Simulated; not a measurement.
# Al₂O₃: a line through an energy map

One line of a two-coordinate grid on Al₂O₃ (R-3, No. 148; 10 atoms in the cell): c/a of the conventional cell at fixed volume is varied, at shift of O5 along [1 0 0] = −0.222 Å.

Method: DFT PBE, scalar-relativistic, plane waves, PAW.

16 further runs of the same task are left out: 16 set aside as unsound or not needed. Runs told in other sessions of the task aren't counted.

## 1. The structure to begin with

Symmetry: R-3, No. 148, trigonal system. Conventional cell: a = 4.849 Å, b = 4.849 Å, c = 13.570 Å, α = 90.00°, β = 90.00°, γ = 120.00°. Al (site symmetry -3) is surrounded by 6 O at 1.93 Å. Al (site symmetry -3) has 6 O at 1.94 Å in its first shell of neighbours. Al (site symmetry 3) is surrounded by 6 O at 1.85 to 2.02 Å. Around O (site symmetry 1) lie 4 Al at 1.85 to 2.02 Å.

Coordinates:

```
Al O
1.0
     2.42440    1.39973    4.52350
    -2.42440    1.39973    4.52350
     0.00000   -2.79945    4.52350
Al O
4 6
Direct
  0.00000 0.00000 0.00000
  0.50000 0.50000 0.50000
  0.69307 0.69307 0.69307
  0.30693 0.30693 0.30693
  0.39626 0.10766 0.72041
  0.89234 0.27959 0.60374
  0.27959 0.60374 0.89234
  0.72041 0.39626 0.10766
  0.10766 0.72041 0.39626
  0.60374 0.89234 0.27959
```

It goes back to an entry of the Materials Project, which need not be the stable form.

It is the result of an earlier relaxation at this level (volume 9.21 Å³/atom; gap on the mesh: 5.67 eV).

## 2. The scan

Atoms count from 1 in the order of the input.

The energy is mapped over a free internal coordinate and the cell.

The axes are (1) shift of O5 along [1 0 0], its symmetry partners moved as symmetry demands (measured in the relaxed cell): 7 values from −0.222 Å; (2) c/a of the conventional cell at fixed volume: 7 values from 2.435 to 3.163.

Nothing else is relaxed (all other coordinates fixed). Energies count from the relaxed crystal. Points are written as (first, second).

## 3. Point (−0.222 Å, 2.435)

Input file input.yaml:

```yaml
crystal:
  lattice:
    - [2.5395925836, 1.4662344618, 4.1224359879]
    - [-2.5395925836, 1.4662344618, 4.1224359879]
    - [0.0, -2.9324689236, 4.1224359879]
  atoms:
    - { symbol: Al, position: [0.0, 0.0, 0.0] }
    - { symbol: Al, position: [0.5, 0.5, 0.5] }
    - { symbol: Al, position: [0.6930720587, 0.6930720587, 0.6930720587] }
    - { symbol: Al, position: [0.3069279413, 0.3069279413, 0.3069279413] }
    - { symbol: O, position: [0.3962553302, 0.061871729, 0.7661946926] }
    - { symbol: O, position: [0.938128271, 0.2338053074, 0.6037446698] }
    - { symbol: O, position: [0.2338053074, 0.6037446698, 0.938128271] }
    - { symbol: O, position: [0.7661946926, 0.3962553302, 0.061871729] }
    - { symbol: O, position: [0.061871729, 0.7661946926, 0.3962553302] }
    - { symbol: O, position: [0.6037446698, 0.938128271, 0.2338053074] }
basis:
  ecutwfc: 520.0
kpoints:
  mp_grid: { grid: [6, 6, 6] }
hamiltonian:
  xc: pbe
  pseudopotentials: { kind: paw, paw: { folder: soft_1 } }
scf:
  occupations: { method: gaussian, width: 0.05 }
output:
  forces: true
  stress: true
  eigenvalues: true
```

The run is started by

```sh
dft run input.yaml --threads 2 --pin off --max-ram 4096MiB --backend cpu --events-out ev --progress --plain --runs-dir out
```

The log of the run (excerpt; [...] marks lines left out):

```text
Warning: RAYON_NUM_THREADS=2 ignored (pool sized by the plan → 2); use --threads N
[...]
Pseudopotentials: kind: paw
Pseudopotential: Al, paw, valence charge 3, recommended cutoff 420 eV (normal), <dir>
Pseudopotential: O, paw, valence charge 6, recommended cutoff 420 eV (normal), <dir>
Functional definition: PBE
[...]
Crystal: 10 atoms, lattice volume = 92.103 Å³
Basis set: ecut = 520 eV, 2445 PW (Γ), exchange–correlation on 80×80×80 points (8 copies of the dense FFT grid, shifted against one another)
Bands: 34, of which v1, the nominal top of the filled ones, is band 24 counted from 1 (23 counted from 0)
Symmetry: 6 space group operations
Space group: R-3 (ITA 148), of the structure as read, at distance tolerance 4.5e-5 Å
k-points: 40 of 216
[...]
SCF iter   1: F=—  HF=-5568.493608 eV  |F-HF|=—  |Δ(HF+E_count)|=         —  Δρ=1.24e-1  dr2=1.41e1  ethr=3.10e-3  ⟨swp⟩=6.9  Hψ=6768  notcnv=0  defer=18
[...]
SCF iter   7: F=-5564.831001 eV  HF=-5564.831001 eV  |F-HF|=6.58e-9  |Δ(HF+E_count)|=   7.76e-8  Δρ=8.46e-6  dr2=3.08e-8  ethr=2.08e-10  ⟨swp⟩=10.7  Hψ=6643  notcnv=0
[...]
SCF converged after 7 iterations
Free energy (F): -5564.831001 eV
[...]
E sigma→0 (E₀):  -5564.831001 eV
Fermi energy:    9.056231 eV
[...]
--- Forces (eV/Å), atoms counted from 1 ---
  atom   1  Al    -0.00000000     0.00000000    -0.00000000
  atom   2  Al     0.00000000     0.00000000     0.00000000
  atom   3  Al     0.00000000    -0.00000000     2.02555479
  atom   4  Al    -0.00000000     0.00000000    -2.02555479
  atom   5  O     -1.18823378     3.32098541     1.52333549
  atom   6  O     -3.47017462     0.63145206    -1.52333549
  atom   7  O      2.28194084     2.68953335    -1.52333549
  atom   8  O     -2.28194084    -2.68953335     1.52333549
[...]
--- Stress (GPa, compression-positive) ---
      -13.641808       0.000006      -0.000000
       -0.000006     -13.641808       0.000000
       -0.000000       0.000000      37.690036
  P = ⅓ Tr σ = 3.4688 GPa (34.688 kbar)
--- Band table (eV; the first three rows and the last of 40) ---
[...]
```

Run time: 9.7 s. Hardware: 2 threads of Arm Neoverse N1, shared host; peak memory 0.43 GiB.

That is 420 meV/atom from the zero.

## 4. A run with other settings

Edit input.yaml of step 3 so:

```diff
@@ -24,6 +24,7 @@
 scf:
-  occupations: { method: gaussian, width: 0.05 }
+  occupations: { method: gaussian, width: 5.0 }
+  max_iter: 75
 output:
   forces: true
+  eigenvalues: true
   stress: true
-  eigenvalues: true
```

The run is started by

```sh
dft run input.yaml --threads 2 --pin off --max-ram 4096MiB --backend cpu --events-out ev --progress --plain --runs-dir out
```

The log of the run (excerpt; [...] marks lines left out):

```text
Warning: RAYON_NUM_THREADS=2 ignored (pool sized by the plan → 2); use --threads N
band count auto-derived: 58 (N_el = 48.0; filled up to band 24; 34 by the electrons, moments and atoms)
[...]
[... 4 set-up lines as earlier in the session ...]
[...]
Crystal: 10 atoms, lattice volume = 92.103 Å³
Basis set: ecut = 520 eV, 2445 PW (Γ), exchange–correlation on 80×80×80 points (8 copies of the dense FFT grid, shifted against one another)
Bands: 58, of which v1, the nominal top of the filled ones, is band 24 counted from 1 (23 counted from 0)
[... 2 set-up lines as earlier in the session ...]
k-points: 40 of 216
[...]
SCF converged after 8 iterations
Free energy (F): -5571.241222 eV
[...]
E sigma→0 (E₀):  -5561.075029 eV
Entropy (-TS):   -20.332386 eV (-2033.239 meV/atom)
Fermi energy:    10.474314 eV
[...]
--- Forces (eV/Å), atoms counted from 1 ---
  atom   1  Al    -0.00000000     0.00000000     0.00000000
  atom   2  Al     0.00000000     0.00000000     0.00000000
  atom   3  Al     0.00000000    -0.00000000     1.44101133
  atom   4  Al    -0.00000000     0.00000000    -1.44101133
  atom   5  O     -0.34350300     0.79927701     1.26173871
  atom   6  O     -0.86394570     0.10215618    -1.26173871
  atom   7  O      0.52044270     0.69712083    -1.26173871
  atom   8  O     -0.52044270    -0.69712083     1.26173871
[...]
--- Stress (GPa, compression-positive) ---
       24.885304       0.000007       0.000000
       -0.000007      24.885304      -0.000000
        0.000000      -0.000000      41.111446
  P = ⅓ Tr σ = 30.2940 GPa (302.940 kbar)
--- Band table (eV; the first three rows and the last of 40) ---
[...]
```

Wall time 16 s (2 threads of Arm Neoverse N1, shared host); peak memory 0.5 GiB.

## 5. Checking the result

The run converged and reported no error. It gives a pressure of 30 GPa, far from the sound run.

The suspect setting: scf.occupations.width is 5.0. Occupations are smeared over electronvolts, wider than many features of the bands.

To undo it: set scf.occupations.width to 0.05.

```
    run     ending          energy change  pressure (GPa)  gap (eV)  force (eV/Å)  cycles   time
 step 3  converged                      0             3.5      3.01          3.84       7  9.7 s
altered  converged  +375.6 meV/atom (σ→0)            30.3      3.56          1.53       8   16 s
```

Changing the smearing moves the energy by +375.6 meV/atom (σ→0 values), and the pressure goes from 3.5 to 30.3 GPa, the gap on the mesh goes from 3.01 to 3.56 eV and the largest force goes from 3.84 to 1.53 eV/Å. Cost: 8 SCF cycles against 7, 16 s against 9.7 s.

## 6. Point (−0.222 Å, 2.556)

Edit input.yaml of step 3 so:

```diff
@@ -2,5 +2,5 @@
   lattice:
-    - [2.5395925836, 1.4662344618, 4.1224359879]
-    - [-2.5395925836, 1.4662344618, 4.1224359879]
-    - [0.0, -2.9324689236, 4.1224359879]
+    - [2.4987692328, 1.4426650892, 4.2582359419]
+    - [-2.4987692328, 1.4426650892, 4.2582359419]
+    - [0.0, -2.8853301784, 4.2582359419]
   atoms:
```

The run is started by

```sh
dft run input.yaml --threads 2 --pin off --max-ram 4096MiB --backend cpu --events-out ev --progress --plain --runs-dir out
```

The log of the run (excerpt; [...] marks lines left out):

```text
[...]
SCF converged after 8 iterations
Free energy (F): -5565.643272 eV
[...]
E sigma→0 (E₀):  -5565.643272 eV
Fermi energy:    9.083407 eV
[...]
--- Forces (eV/Å), atoms counted from 1 ---
  atom   1  Al     0.00000000    -0.00000000     0.00000000
  atom   2  Al    -0.00000000    -0.00000000     0.00000000
  atom   3  Al     0.00000000    -0.00000000     1.16913579
  atom   4  Al    -0.00000000     0.00000000    -1.16913579
  atom   5  O     -1.36094746     3.29814425     1.48266939
  atom   6  O     -3.53675044     0.47045705    -1.48266939
  atom   7  O      2.17580298     2.82768720    -1.48266939
  atom   8  O     -2.17580298    -2.82768720     1.48266939
[...]
--- Stress (GPa, compression-positive) ---
       -7.663118       0.000005       0.000000
       -0.000005      -7.663118       0.000000
        0.000000       0.000000      28.078168
  P = ⅓ Tr σ = 4.2506 GPa (42.506 kbar)
--- Band table (eV; the first three rows and the last of 40) ---
[...]
```

It took 10 s on 2 threads of Arm Neoverse N1, shared host; peak memory 0.43 GiB.

Energy on the map's scale: 339 meV/atom.

## 7. The run at (−0.222 Å, 2.678)

Edit input.yaml of step 6 so:

```diff
@@ -2,5 +2,5 @@
   lattice:
-    - [2.4987692328, 1.4426650892, 4.2582359419]
-    - [-2.4987692328, 1.4426650892, 4.2582359419]
-    - [0.0, -2.8853301784, 4.2582359419]
+    - [2.4604503186, 1.4205416538, 4.3919038188]
+    - [-2.4604503186, 1.4205416538, 4.3919038188]
+    - [0.0, -2.8410833076, 4.3919038188]
   atoms:
```

The run is started by

```sh
dft run input.yaml --threads 2 --pin off --max-ram 4096MiB --backend cpu --events-out ev --progress --plain --runs-dir out
```

The log of the run (excerpt; [...] marks lines left out):

```text
[...]
SCF converged after 8 iterations
Free energy (F): -5566.141203 eV
[...]
E sigma→0 (E₀):  -5566.141203 eV
Fermi energy:    9.074925 eV
[...]
--- Forces (eV/Å), atoms counted from 1 ---
  atom   1  Al     0.00000000     0.00000000     0.00000000
  atom   2  Al     0.00000000     0.00000000    -0.00000000
  atom   3  Al     0.00000000    -0.00000000     0.44013075
  atom   4  Al     0.00000000     0.00000000    -0.44013075
  atom   5  O     -1.53458359     3.25958501     1.40678676
  atom   6  O     -3.59017522     0.30080414    -1.40678676
  atom   7  O      2.05559163     2.95878088    -1.40678676
  atom   8  O     -2.05559163    -2.95878088     1.40678676
[...]
--- Stress (GPa, compression-positive) ---
       -1.361536       0.000004       0.000000
       -0.000004      -1.361536      -0.000000
        0.000000      -0.000000      18.837074
  P = ⅓ Tr σ = 5.3713 GPa (53.713 kbar)
--- Band table (eV; the first three rows and the last of 40) ---
[...]
```

It took 11 s on 2 threads of Arm Neoverse N1, shared host; peak memory 0.43 GiB.

On the map this point reads 289 meV/atom.

## 8. Grid point (−0.222 Å, 2.799)

Edit input.yaml of step 7 so:

```diff
@@ -2,5 +2,5 @@
   lattice:
-    - [2.4604503186, 1.4205416538, 4.3919038188]
-    - [-2.4604503186, 1.4205416538, 4.3919038188]
-    - [0.0, -2.8410833076, 4.3919038188]
+    - [2.4243972432, 1.399726401, 4.5234985771]
+    - [-2.4243972432, 1.399726401, 4.5234985771]
+    - [0.0, -2.7994528019, 4.5234985771]
   atoms:
@@ -29 +29,5 @@
   eigenvalues: true
+  write_density: true
+  write_potential: true
+  elf: true
+  volumetric_format: npy
```

The run is started by

```sh
dft run input.yaml --threads 2 --pin off --max-ram 4096MiB --backend cpu --events-out ev --progress --plain --runs-dir out
```

The log of the run (excerpt; [...] marks lines left out):

```text
[...]
SCF converged after 8 iterations
Free energy (F): -5566.353640 eV
[...]
E sigma→0 (E₀):  -5566.353640 eV
Fermi energy:    9.031341 eV
[...]
--- Forces (eV/Å), atoms counted from 1 ---
  atom   1  Al    -0.00000000     0.00000000     0.00000000
  atom   2  Al     0.00000000     0.00000000    -0.00000000
  atom   3  Al     0.00000000    -0.00000000    -0.18113896
  atom   4  Al    -0.00000000     0.00000000     0.18113896
  atom   5  O     -1.70623351     3.20968943     1.30237239
  atom   6  O     -3.63278934     0.12720315    -1.30237239
  atom   7  O      1.92655583     3.08248628    -1.30237239
  atom   8  O     -1.92655583    -3.08248628     1.30237239
[...]
--- Stress (GPa, compression-positive) ---
        5.188092       0.000003      -0.000000
       -0.000003       5.188092       0.000000
       -0.000000       0.000000       9.924206
  P = ⅓ Tr σ = 6.7668 GPa (67.668 kbar)
--- Band table (eV; the first three rows and the last of 40) ---
[...]
```

It took 14 s on 2 threads of Arm Neoverse N1, shared host; peak memory 0.44 GiB.

Axes a, b and c in the maps are those of this run's conventional cell (a, b, c = 4.849, 4.849, 13.570 Å).

Density in a lattice plane of the grid's cell (edges 4.85 and 13.57 Å, at 0.000 of the third edge), which holds Al and O.

Values in e/Å³, 12 rows by 6 columns:
```
0.12 0.15 0.07 0.48 7.59 1.08
0.02 0.05 0.13 0.10 0.13 0.05
0.11 0.87 7.85 0.65 0.07 0.17
0.06 0.22 0.38 0.26 0.37 0.21
0.18 0.15 0.07 1.00 7.61 0.58
0.04 0.13 0.12 0.07 0.12 0.13
0.18 0.58 7.61 1.00 0.07 0.15
0.06 0.21 0.37 0.26 0.38 0.22
0.11 0.17 0.07 0.65 7.85 0.87
0.02 0.05 0.13 0.10 0.13 0.05
0.12 1.08 7.59 0.48 0.07 0.15
0.05 0.23 0.35 0.22 0.35 0.23
```
Columns run along the first of these edges and rows up along the second, over one cell in 6 and 12 even steps from the bottom left corner. Atoms in the plane (fractional): Al at (0.00, 0.00), Al at (1.00, 0.50), Al at (1.00, 0.31), Al at (0.00, 0.69), O at (0.64, 0.59), O at (0.32, 0.07), O at (0.32, 0.74), O at (0.68, 0.26), O at (0.68, 0.93), O at (0.36, 0.41).

ELF in the same plane.

Values, 12 rows by 6 columns:
```
0.06 0.07 0.03 0.62 0.38 0.84
0.01 0.04 0.25 0.08 0.26 0.04
0.03 0.84 0.35 0.71 0.03 0.10
0.02 0.20 0.44 0.14 0.45 0.25
0.25 0.13 0.03 0.78 0.37 0.72
0.34 0.15 0.24 0.02 0.24 0.15
0.25 0.72 0.37 0.78 0.03 0.13
0.02 0.25 0.45 0.14 0.44 0.20
0.03 0.10 0.03 0.71 0.35 0.84
0.01 0.04 0.26 0.08 0.25 0.04
0.06 0.84 0.38 0.62 0.03 0.07
0.19 0.19 0.45 0.13 0.45 0.19
```
Columns run along the first of these edges and rows up along the second, over one cell in 6 and 12 even steps from the bottom left corner. Atoms in the plane (fractional): Al at (0.00, 0.00), Al at (1.00, 0.50), Al at (1.00, 0.31), Al at (0.00, 0.69), O at (0.64, 0.59), O at (0.32, 0.07), O at (0.32, 0.74), O at (0.68, 0.26), O at (0.68, 0.93), O at (0.36, 0.41).

Both are smooth fields of the valence electrons: close to the nuclei they are not physical.

Outside the cores ELF peaks at 0.86 on the O–Al line, 0.6 Å from O; 0.85 in the shell around O, 0.6 Å from O; 0.85 beside O, off the lines to its neighbours, 0.6 Å from O.

Energy on the map's scale: 268 meV/atom.

## 9. Grid point (−0.222 Å, 2.920)

Edit input.yaml of step 8 so:

```diff
@@ -2,5 +2,5 @@
   lattice:
-    - [2.4243972432, 1.399726401, 4.5234985771]
-    - [-2.4243972432, 1.399726401, 4.5234985771]
-    - [0.0, -2.7994528019, 4.5234985771]
+    - [2.3903608996, 1.3800755089, 4.6532358846]
+    - [-2.3903608996, 1.3800755089, 4.6532358846]
+    - [0.0, -2.7601510177, 4.6532358846]
   atoms:
@@ -29,5 +29 @@
   eigenvalues: true
-  write_density: true
-  write_potential: true
-  elf: true
-  volumetric_format: npy
```

The run is started by

```sh
dft run input.yaml --threads 2 --pin off --max-ram 4096MiB --backend cpu --events-out ev --progress --plain --runs-dir out
```

The log of the run (excerpt; [...] marks lines left out):

```text
[...]
SCF converged after 8 iterations
Free energy (F): -5566.306470 eV
[...]
E sigma→0 (E₀):  -5566.306470 eV
Fermi energy:    8.978153 eV
[...]
--- Forces (eV/Å), atoms counted from 1 ---
  atom   1  Al     0.00000000    -0.00000000    -0.00000000
  atom   2  Al    -0.00000000     0.00000000     0.00000000
  atom   3  Al    -0.00000000    -0.00000000    -0.70894081
  atom   4  Al     0.00000000     0.00000000     0.70894081
  atom   5  O     -1.87327967     3.15187104     1.17592548
  atom   6  O     -3.66624022    -0.04637226    -1.17592548
  atom   7  O      1.79296055     3.19824330    -1.17592548
  atom   8  O     -1.79296055    -3.19824330     1.17592548
[...]
--- Stress (GPa, compression-positive) ---
       11.929765       0.000003      -0.000000
       -0.000003      11.929765      -0.000000
       -0.000000      -0.000000       1.299665
  P = ⅓ Tr σ = 8.3864 GPa (83.864 kbar)
--- Band table (eV; the first three rows and the last of 40) ---
[...]
```

Run time: 9.7 s. Hardware: 2 threads of Arm Neoverse N1, shared host; peak memory 0.45 GiB.

On the map this point reads 273 meV/atom.

## 10. Grid point (−0.222 Å, 3.041)

Edit input.yaml of step 9 so:

```diff
@@ -2,5 +2,5 @@
   lattice:
-    - [2.3903608996, 1.3800755089, 4.6532358846]
-    - [-2.3903608996, 1.3800755089, 4.6532358846]
-    - [0.0, -2.7601510177, 4.6532358846]
+    - [2.3581495256, 1.3614782634, 4.7812267681]
+    - [-2.3581495256, 1.3614782634, 4.7812267681]
+    - [0.0, -2.7229565267, 4.7812267681]
   atoms:
```

The run is started by

```sh
dft run input.yaml --threads 2 --pin off --max-ram 4096MiB --backend cpu --events-out ev --progress --plain --runs-dir out
```

The log of the run (excerpt; [...] marks lines left out):

```text
Warning: RAYON_NUM_THREADS=2 ignored (pool sized by the plan → 2); use --threads N
[...]
[... 4 set-up lines as earlier in the session ...]
[...]
Crystal: 10 atoms, lattice volume = 92.103 Å³
Basis set: ecut = 520 eV, 2483 PW (Γ), exchange–correlation on 90×90×90 points (8 copies of the dense FFT grid, shifted against one another)
Bands: 34, of which v1, the nominal top of the filled ones, is band 24 counted from 1 (23 counted from 0)
[... 2 set-up lines as earlier in the session ...]
k-points: 40 of 216
[...]
SCF iter   1: F=—  HF=-5570.492638 eV  |F-HF|=—  |Δ(HF+E_count)|=         —  Δρ=1.30e-1  dr2=1.58e1  ethr=3.10e-3  ⟨swp⟩=6.8  Hψ=6712  notcnv=0  defer=9
[...]
SCF iter   8: F=-5566.022368 eV  HF=-5566.022368 eV  |F-HF|=4.27e-9  |Δ(HF+E_count)|=   4.51e-7  Δρ=3.49e-6  dr2=1.06e-8  ethr=2.08e-10  ⟨swp⟩=13.5  Hψ=7936  notcnv=0
[...]
SCF converged after 8 iterations
Free energy (F): -5566.022368 eV
[...]
E sigma→0 (E₀):  -5566.022368 eV
Fermi energy:    8.982953 eV
[...]
--- Forces (eV/Å), atoms counted from 1 ---
  atom   1  Al     0.00000000     0.00000000    -0.00000000
  atom   2  Al     0.00000000     0.00000000     0.00000000
  atom   3  Al     0.00000000    -0.00000000    -1.15278755
  atom   4  Al    -0.00000000     0.00000000     1.15278755
  atom   5  O     -2.03315075     3.08884490     1.03341715
  atom   6  O     -3.69159353    -0.21633775    -1.03341715
  atom   7  O      1.65844278     3.30518265    -1.03341715
  atom   8  O     -1.65844278    -3.30518265     1.03341715
[...]
--- Stress (GPa, compression-positive) ---
       18.815393       0.000003      -0.000000
       -0.000003      18.815393      -0.000000
       -0.000000      -0.000000      -7.062213
  P = ⅓ Tr σ = 10.1895 GPa (101.895 kbar)
--- Band table (eV; the first three rows and the last of 40) ---
[...]
```

It took 9.8 s on 2 threads of Arm Neoverse N1, shared host; peak memory 0.45 GiB.

That is 301 meV/atom from the zero.

(Continued in part 2 of 2.)
